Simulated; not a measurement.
# CO on a C(110) slab cut from the R-3m phase: a probe moved over the surface at fixed height, part 3 of 4

Aim: map the energy of CO on a C(110) slab cut from the R-3m phase (10 atoms of substrate and one adsorbate in a 1 × 1 cell) over two coordinates, and find its wells, ridges and stiffness.

DFT PBE+D3(BJ), scalar-relativistic, plane waves, PAW.

**7. Grid point (2/4, 1/4) of the map's two axes**

The input, input.yaml:

```yaml
crystal:
  lattice:
    - [3.6473242347, 0.0, 0.0]
    - [-1.6658829406, 3.931015097, 0.0]
    - [0.0, 0.0, 23.5809581735]
  atoms:
    - { symbol: C, position: [0.500179934, 0.3333933113, 0.1696283913] }
    - { symbol: C, position: [0.499820066, 0.6666066887, 0.1696283913] }
    - { symbol: C, position: [0.500179934, 0.8333933113, 0.2218942371] }
    - { symbol: C, position: [0.499820066, 0.1666066887, 0.2218942371] }
    - { symbol: C, position: [0.5000212339, 0.3353169667, 0.2741412245] }
    - { symbol: C, position: [0.4999787661, 0.6646830333, 0.2741412245] }
    - { symbol: C, position: [0.5001286265, 0.8366480408, 0.3266192407] }
    - { symbol: C, position: [0.4998713735, 0.1633519592, 0.3266192407] }
    - { symbol: C, position: [0.4997623712, 0.3544335279, 0.3744953071] }
    - { symbol: C, position: [0.5002376288, 0.6455664721, 0.3744953071] }
    - { symbol: O, position: [0.9997623712, 0.6044335279, 0.5271608593] }
    - { symbol: C, position: [0.9997623712, 0.6044335279, 0.5759290218] }
basis:
  ecutwfc: 420
kpoints:
  mp_grid: { grid: [8, 7, 1] }
hamiltonian:
  xc: pbe
  pseudopotentials: { kind: paw, paw: { folder: soft_1 } }
  dispersion: d3bj
scf:
  occupations: { method: gaussian, width: 0.05 }
output:
  forces: true
  eigenvalues: true
  write_density: true
  write_potential: true
  elf: true
  volumetric_format: npy
efield:
  axis: 3
  dipole_correction: true
  ramp_width: 0.04
```

Command:

```
$ dft run input.yaml --threads 1 --pin off --max-ram 3072MiB --backend cpu --events-out ev --progress --plain --runs-dir out
```

What it wrote:

```text
[... 42 lines left out ...]
SCF 1 converged in 17 iterations: F = -3317.548259 eV  dr2 = 6.90e-9
WARN: The output density's exchange-correlation potential varies sharply where the density is thin. Do not read a vacuum level from v_tot or v_xc, or from such a field of the output density. On a cell that repeats whose density bears no net charge and no dipole along the vacuum's axis use v_es (v_loc + v_h of the components); under efield.dipole_correction with no amplitude use v_es + v_field, which holds any external_charges[].barrier, or the levels of the report's work_function block, which leave it out; under a non-zero efield.amplitude the vacuum is tilted and has no level; on a cell that repeats and bears such a dipole with no correction it is tilted too, and efield.dipole_correction with no amplitude gives each side of its ramp a level where efield: is served; in a cell that repeats whose density bears a net charge (total_charge, or a fill off its count) it is curved and has none; of a slab under crystal.periodic whose density bears no net charge use v_es, which has a level on each side, short of where the two are joined; of another it falls or rises all the way out and has none; of a slab beside external_charges read slab_vacuum_level instead, which it has where they leave it neutral. The grid or the basis barely resolves most such structure, and the values can differ between equally converged runs; as a rule a tighter scf.convergence.dr2_threshold does not remove it. Where the density itself ripples (under the LDA too) a higher basis.ecutwfc lessens it. The files hold the spikes' plane waves up to the density's cutoff. Files: v_tot_of_output_density and the like, and their columns of v_z.tsv (output.write_potential); v_xc_of_output_density and the like, and their columns of v_comp_z.tsv (output.write_potential_components). Measured: with its Gaussian average of σ = 0.25 Å subtracted twice, the exchange-correlation potential is over 0.1 eV at 162 of the grid points where the equally averaged density (valence and model cores) is under 1e-3 e/Å³, and 0.530 eV at the most among them, at an averaged density of 9.6e-4 e/Å³. The input density's (outcome.potential() and, of a run that writes arrays, v_tot and v_xc) is over 0.1 eV, so measured, at 165 points of its own thin density, 0.530 eV at the most. See output.write_potential in the manual, Limitations
SCF converged after 17 iterations
Free energy (F): -3317.548259 eV
Harris-Foulkes:  -3317.548259 eV  (|F-HF|=1.58e-8)
Internal energy: -3317.545050 eV  (E = F + TS)
E sigma→0 (E₀):  -3317.546654 eV
Entropy (-TS):   -0.003208 eV (-0.267 meV/atom)
Fermi energy:    -2.165105 eV
Dipole field:    D = 0.025952 V/Å  (p = 0.048490 e·Å, saw-weighted, corrected)
Work function:   Φ+ = 5.9338 eV   Φ− = 6.5458 eV
Levels:          The Fermi level and band energies are counted from a zero that moves with the ramp; work functions are not
--- Per-component energies (eV) ---
  E_band       = -525.208244
  E_kinetic    = 1110.580593
  E_local      = -22983.893704  (includes V_loc(G=0)·N_el)
  E_nonlocal   = 315.652481
  E_hartree    = 10934.072942
  E_xc         = -574.947942
  E_vxc        = -709.397228  (∫ρ·V_xc dr)
  E_paw        = -1262.133355  (= ΣΔE_a)
  E_vpaw       = -127.673883  (= ΣTr[D̂ρ^β])
  E_aug_tail   = 0.000938  (compensation charges beyond the density's cutoff)
  E_efield     = 0.000629  (sawtooth field / dipole correction)
  E_vefield    = 1.370885  (∫n·V_field dr)
  E_ewald      = 9144.381313
  E_disp       = -1.258945  (pairwise vdW)
  E_smearing   = -0.003208  (= −TS)
  E_closure    = 0.000000  (closes the sum)
  Σ components = -3317.548259   (vs F -3317.548259, Δ=0.00e0)
--- Forces (eV/Å), atoms counted from 1 ---
  atom   1  C     -2.63363632     6.16241107     1.17521255
  atom   2  C      2.63360856    -6.16246109     1.17528009
  atom   3  C     -0.15808078     0.37875106    -1.17535666
  atom   4  C      0.15810787    -0.37848435    -1.17533780
  atom   5  C      0.00469113    -0.00268777     0.00149144
  atom   6  C     -0.00425803     0.00211909     0.00174298
  atom   7  C     -0.00253314     0.00042260     0.00412309
  atom   8  C      0.00137842     0.00076712     0.00213282
  atom   9  C     -0.00046047    -0.00423830     0.01153223
  atom  10  C      0.00005735     0.00246225     0.00764150
  atom  11  O      0.00139564     0.00136878     1.51117728
  atom  12  C     -0.00027149    -0.00042796    -1.53956808
  max |Σ_I F_I| component: 7.15e-5 eV/Å
--- Band table (eV; the first three rows and the last of 29) ---
  k-point 0: bands = ["-25.8621", "-20.8824", "-19.0325", "-16.3199", "-15.4658", "-14.8647", "-13.9767", "-13.7349", "-10.9994", "-10.8821", "-10.8350", "-10.6708", "-8.4833", "-8.4107", "-8.2452", "-7.7519", "-7.2806", "-6.9511", "-6.1517", "-5.9886", "-4.2192", "-3.6224", "-3.5414", "-3.4878", "-1.5364", "-1.4747", "-0.8972", "-0.4104", "0.0843", "1.3175", "1.6766", "1.7208", "3.0531", "3.4058", "3.4771", "3.9703", "4.7778"]
  k-point 1: bands = ["-25.8607", "-20.7581", "-18.9161", "-16.6638", "-16.1490", "-15.0174", "-13.6208", "-12.9162", "-11.7615", "-10.9874", "-10.4901", "-9.8627", "-8.7354", "-8.4529", "-8.2492", "-7.6650", "-7.2718", "-6.9074", "-6.1071", "-5.9138", "-4.2996", "-4.2513", "-3.5667", "-3.4912", "-2.5838", "-1.1189", "-0.2939", "-0.1767", "0.3762", "1.1255", "1.6494", "1.6655", "3.2662", "3.6571", "3.6893", "4.1640", "4.9869"]
  k-point 2: bands = ["-25.8576", "-20.3885", "-18.5839", "-17.8340", "-16.3004", "-15.7253", "-12.8674", "-12.5452", "-11.6593", "-10.9731", "-9.7128", "-9.4653", "-8.8766", "-8.5432", "-8.2583", "-7.4959", "-7.3953", "-6.9595", "-6.0086", "-5.6921", "-5.2844", "-4.4168", "-3.9127", "-3.4306", "-3.2113", "-1.6811", "-0.8252", "0.7558", "0.9991", "1.4086", "1.6366", "2.0452", "3.8324", "4.2822", "4.3841", "4.4218", "4.7402"]
  k-point 28: bands = ["-25.8322", "-19.6297", "-18.8279", "-17.8409", "-17.0301", "-15.4542", "-13.2986", "-12.1613", "-10.9029", "-10.2910", "-9.9898", "-8.9340", "-8.7191", "-8.5412", "-8.4536", "-8.1088", "-8.0139", "-7.2631", "-6.8385", "-6.2426", "-5.6631", "-5.2367", "-4.3027", "-4.1872", "-3.0205", "-2.0878", "-1.1277", "0.4348", "0.5877", "1.1559", "1.5960", "3.2000", "4.0119", "5.5635", "5.7162", "6.0950", "6.5535"]
```

Run time: 72 s. Hardware: 1 thread of Arm Neoverse V1, shared host; peak memory 0.56 GiB.

This gives work function 5.93 eV (top face), 6.55 eV (bottom face); dipole along +c 0.048 e·Å per cell.

Plane-averaged electrostatic potential energy of an electron across the slab, counted from the Fermi level:

(z (Å), V (eV)): (0.00, 6.55), (0.29, 6.55), (0.88, 6.54), (1.18, 6.54), (1.47, 6.53), (2.06, 6.47), (2.36, 6.37), (2.65, 6.11), (3.24, 3.89), (3.54, -0.44), (3.83, -5.25), (4.42, -2.60), (4.72, -1.80), (5.31, -7.06), (5.60, -4.06), (5.90, -1.96), (6.48, -7.43), (6.78, -4.95), (7.07, -1.95), (7.66, -7.54), (7.96, -5.97), (8.25, -3.17), (8.84, -6.67), (9.14, -3.87), (9.43, 1.27), (10.02, 4.93), (10.32, 5.32), (10.61, 5.48), (11.20, 5.48), (11.50, 5.27), (11.79, 4.34), (12.38, 0.13), (12.67, 0.31), (12.97, 1.12), (13.56, -1.67), (13.85, -0.02), (14.15, 3.12), (14.74, 5.55), (15.03, 5.79), (15.62, 5.91), (15.92, 5.93), (16.21, 5.93), (16.80, 5.93), (17.10, 5.93), (17.39, 5.93), (17.98, 5.93), (18.28, 5.93), (18.57, 5.93), (19.16, 5.93), (19.45, 5.93)

Density in a lattice plane of the grid's cell (edges 3.65 and 23.58 Å, at 0.604 of the third edge), which holds O and C.

Ten even steps from ' ' (0.00 e/Å³) to '@' (4.13 e/Å³):
```
            
            
            
            
            
            
            
--..      ..
@@::      ::
--          
            
    ..::..  
    ..::..  
    ..::    
    ..::..  
    ....    
    ..::..  
            
            
            
```
Columns run along the first of these edges and rows up along the second, over one cell in 6 and 20 even steps from the bottom left corner. Atoms in the plane (fractional): O at (1.00, 0.53), C at (1.00, 0.58).

ELF in the same plane.

Ten even steps from ' ' (0.00) to '@' (0.98):
```
            
            
            
            
            
..          
@@@@..  ..@@
@@@@##  ##@@
%%##::  ::##
@@%%::  ::%%
      ::    
  --######++
  --**++++::
  --**++==..
  --##++==..
  --**++==..
  ==##**##==
    ----::  
            
            
```
Columns run along the first of these edges and rows up along the second, over one cell in 6 and 20 even steps from the bottom left corner. Atoms in the plane (fractional): O at (1.00, 0.53), C at (1.00, 0.58).

Both are smooth fields of the valence electrons: close to the nuclei they are not physical.

Outside the cores ELF peaks at 1.00 beside C, off the lines to its neighbours, 0.8 Å from C; 0.93 on the C–C line, 0.6 Å from C; 0.92 beside O, off the lines to its neighbours, 0.6 Å from O.

**8. The run at (3/4, 2/4) of the map's two axes**

input.yaml: that of step 7 with these lines changed.

```diff
@@ -16,4 +16,4 @@
     - { symbol: C, position: [0.5002376288, 0.6455664721, 0.3744953071] }
-    - { symbol: O, position: [0.9997623712, 0.6044335279, 0.5271608593] }
-    - { symbol: C, position: [0.9997623712, 0.6044335279, 0.5759290218] }
+    - { symbol: O, position: [1.2497623712, 0.8544335279, 0.5271608593] }
+    - { symbol: C, position: [1.2497623712, 0.8544335279, 0.5759290218] }
 basis:
```

Command:

```
$ dft run input.yaml --threads 1 --pin off --max-ram 3072MiB --backend cpu --events-out ev --progress --plain --runs-dir out
```

What it wrote:

```text
[... 40 lines left out ...]
SCF 1 converged in 15 iterations: F = -3317.549339 eV  dr2 = 9.59e-8
WARN: The output density's exchange-correlation potential varies sharply where the density is thin. Do not read a vacuum level from v_tot or v_xc, or from such a field of the output density. On a cell that repeats whose density bears no net charge and no dipole along the vacuum's axis use v_es (v_loc + v_h of the components); under efield.dipole_correction with no amplitude use v_es + v_field, which holds any external_charges[].barrier, or the levels of the report's work_function block, which leave it out; under a non-zero efield.amplitude the vacuum is tilted and has no level; on a cell that repeats and bears such a dipole with no correction it is tilted too, and efield.dipole_correction with no amplitude gives each side of its ramp a level where efield: is served; in a cell that repeats whose density bears a net charge (total_charge, or a fill off its count) it is curved and has none; of a slab under crystal.periodic whose density bears no net charge use v_es, which has a level on each side, short of where the two are joined; of another it falls or rises all the way out and has none; of a slab beside external_charges read slab_vacuum_level instead, which it has where they leave it neutral. The grid or the basis barely resolves most such structure, and the values can differ between equally converged runs; as a rule a tighter scf.convergence.dr2_threshold does not remove it. Where the density itself ripples (under the LDA too) a higher basis.ecutwfc lessens it. The files hold the spikes' plane waves up to the density's cutoff. Files: v_tot_of_output_density and the like, and their columns of v_z.tsv (output.write_potential); v_xc_of_output_density and the like, and their columns of v_comp_z.tsv (output.write_potential_components). Measured: with its Gaussian average of σ = 0.25 Å subtracted twice, the exchange-correlation potential is over 0.1 eV at 162 of the grid points where the equally averaged density (valence and model cores) is under 1e-3 e/Å³, and 0.505 eV at the most among them, at an averaged density of 9.6e-4 e/Å³. The input density's (outcome.potential() and, of a run that writes arrays, v_tot and v_xc) is over 0.1 eV, so measured, at 496 points of its own thin density, 0.504 eV at the most. See output.write_potential in the manual, Limitations
SCF converged after 15 iterations
Free energy (F): -3317.549339 eV
Harris-Foulkes:  -3317.549339 eV  (|F-HF|=4.85e-8)
Internal energy: -3317.546141 eV  (E = F + TS)
E sigma→0 (E₀):  -3317.547740 eV
Entropy (-TS):   -0.003198 eV (-0.266 meV/atom)
Fermi energy:    -2.160190 eV
Dipole field:    D = 0.026331 V/Å  (p = 0.049197 e·Å, saw-weighted, corrected)
Work function:   Φ+ = 5.9229 eV   Φ− = 6.5438 eV
Levels:          The Fermi level and band energies are counted from a zero that moves with the ramp; work functions are not
--- Per-component energies (eV) ---
  E_band       = -525.143169
  E_kinetic    = 1110.574123
  E_local      = -22982.882530  (includes V_loc(G=0)·N_el)
  E_nonlocal   = 315.649790
  E_hartree    = 10933.590054
  E_xc         = -574.944652
  E_vxc        = -709.393016  (∫ρ·V_xc dr)
  E_paw        = -1262.133635  (= ΣΔE_a)
  E_vpaw       = -127.674224  (= ΣTr[D̂ρ^β])
  E_aug_tail   = 0.000938  (compensation charges beyond the density's cutoff)
  E_efield     = 0.000648  (sawtooth field / dipole correction)
  E_vefield    = 1.390889  (∫n·V_field dr)
  E_ewald      = 9143.857790
  E_disp       = -1.258669  (pairwise vdW)
  E_smearing   = -0.003198  (= −TS)
  E_closure    = 0.000000  (closes the sum)
  Σ components = -3317.549339   (vs F -3317.549339, Δ=0.00e0)
--- Forces (eV/Å), atoms counted from 1 ---
  atom   1  C     -2.63365341     6.16205330     1.17514192
  atom   2  C      2.63371974    -6.16208947     1.17524920
  atom   3  C     -0.15879632     0.37915591    -1.17516281
  atom   4  C      0.15848449    -0.37879461    -1.17509085
  atom   5  C      0.00482152    -0.00336147     0.00200790
  atom   6  C     -0.00450719     0.00209256     0.00239821
  atom   7  C     -0.00287008     0.00423156     0.00567881
  atom   8  C      0.00178799    -0.00159808     0.00229784
  atom   9  C     -0.00088007     0.00091584     0.01369405
  atom  10  C      0.00273057    -0.00360699     0.00601145
  atom  11  O     -0.00120891     0.00131383     1.50864382
  atom  12  C      0.00039032    -0.00035884    -1.54050412
  max |Σ_I F_I| component: 3.65e-4 eV/Å
--- Band table (eV; the first three rows and the last of 29) ---
  k-point 0: bands = ["-25.8698", "-20.8787", "-19.0288", "-16.3165", "-15.4622", "-14.8612", "-13.9727", "-13.7311", "-11.0074", "-10.8794", "-10.8312", "-10.6680", "-8.4800", "-8.4175", "-8.2531", "-7.7484", "-7.2769", "-6.9473", "-6.1594", "-5.9850", "-4.2158", "-3.6186", "-3.5370", "-3.4845", "-1.5327", "-1.4714", "-0.8931", "-0.4063", "0.0870", "1.3104", "1.6689", "1.7244", "3.0497", "3.4100", "3.4717", "3.9747", "4.7753"]
  k-point 1: bands = ["-25.8684", "-20.7545", "-18.9124", "-16.6604", "-16.1455", "-15.0135", "-13.6175", "-12.9122", "-11.7578", "-10.9966", "-10.4864", "-9.8597", "-8.7317", "-8.4596", "-8.2571", "-7.6615", "-7.2683", "-6.9034", "-6.1148", "-5.9102", "-4.2965", "-4.2480", "-3.5631", "-3.4873", "-2.5798", "-1.1144", "-0.2900", "-0.1721", "0.3803", "1.1177", "1.6518", "1.6588", "3.2563", "3.6609", "3.6843", "4.1683", "4.9910"]
  k-point 2: bands = ["-25.8653", "-20.3849", "-18.5802", "-17.8303", "-16.2969", "-15.7213", "-12.8639", "-12.5417", "-11.6554", "-10.9825", "-9.7098", "-9.4617", "-8.8727", "-8.5500", "-8.2662", "-7.4922", "-7.3918", "-6.9556", "-6.0160", "-5.6886", "-5.2808", "-4.4160", "-3.9096", "-3.4265", "-3.2071", "-1.6757", "-0.8159", "0.7468", "1.0028", "1.4119", "1.6288", "2.0488", "3.8039", "4.2792", "4.3909", "4.4262", "4.7458"]
  k-point 28: bands = ["-25.8400", "-19.6261", "-18.8242", "-17.8372", "-17.0263", "-15.4505", "-13.2948", "-12.1583", "-10.9124", "-10.2873", "-9.9860", "-8.9302", "-8.7270", "-8.5375", "-8.4605", "-8.1049", "-8.0104", "-7.2591", "-6.8350", "-6.2391", "-5.6708", "-5.2337", "-4.3004", "-4.1837", "-3.0161", "-2.0831", "-1.1220", "0.4260", "0.5932", "1.1486", "1.5990", "3.2039", "4.0131", "5.5694", "5.6902", "6.0858", "6.5515"]
```

It took 62 s on 1 thread of Arm Neoverse V1, shared host; peak memory 0.57 GiB.

This gives work function 5.92 eV (top face), 6.54 eV (bottom face); dipole along +c 0.049 e·Å per cell.

**9. The same system, input altered**

input.yaml: that of step 8 with these lines changed.

```diff
@@ -27,3 +27,5 @@
 scf:
-  occupations: { method: gaussian, width: 0.05 }
+  occupations: { method: fermi_dirac, width: 0.3 }
+  n_extra_bands: 0
+  max_iter: 60
 output:
@@ -31,6 +33,2 @@
   eigenvalues: true
-  write_density: true
-  write_potential: true
-  elf: true
-  volumetric_format: npy
 efield:
```

Command:

```
$ dft run input.yaml --threads 1 --pin off --max-ram 3072MiB --backend cpu --events-out ev --progress --plain --runs-dir out
```

What it wrote:

```text
Error: inconsistent input (scf.n_extra_bands, scf.occupations.method): n_bands = 25 leaves no empty band above the 25 bands per channel that the deck's 50 electrons occupy, and the occupations search for the Fermi level (a smearing at a finite width, or tetrahedra): a level found among occupied bands alone can fill a metal as an insulator; raise scf.n_extra_bands until at least 26 bands are solved (omitted, it auto-derives to 42) (see scf.n_extra_bands in the input reference)
```

It took 0.05 s on 1 thread of Arm Neoverse V1, shared host; peak memory 0.054 GiB.

**10. Diagnosis**

The program refused the input before any cycle. The line that matters: «inconsistent input (scf.n_extra_bands, scf.occupations.method): n_bands = 25 leaves no empty band above the 25 bands per channel that the deck's 50 electrons occupy ...»

In the input, scf.occupations.method is fermi_dirac; scf.occupations.width is 0.3; scf.n_extra_bands is 0. Too few bands are solved: occupations with a smearing or a moment need empty bands above the filled ones.

What to do: delete scf.n_extra_bands (the default then holds) and set scf.occupations.method to gaussian and scf.occupations.width to 0.05.

[end of part 3 of 4]
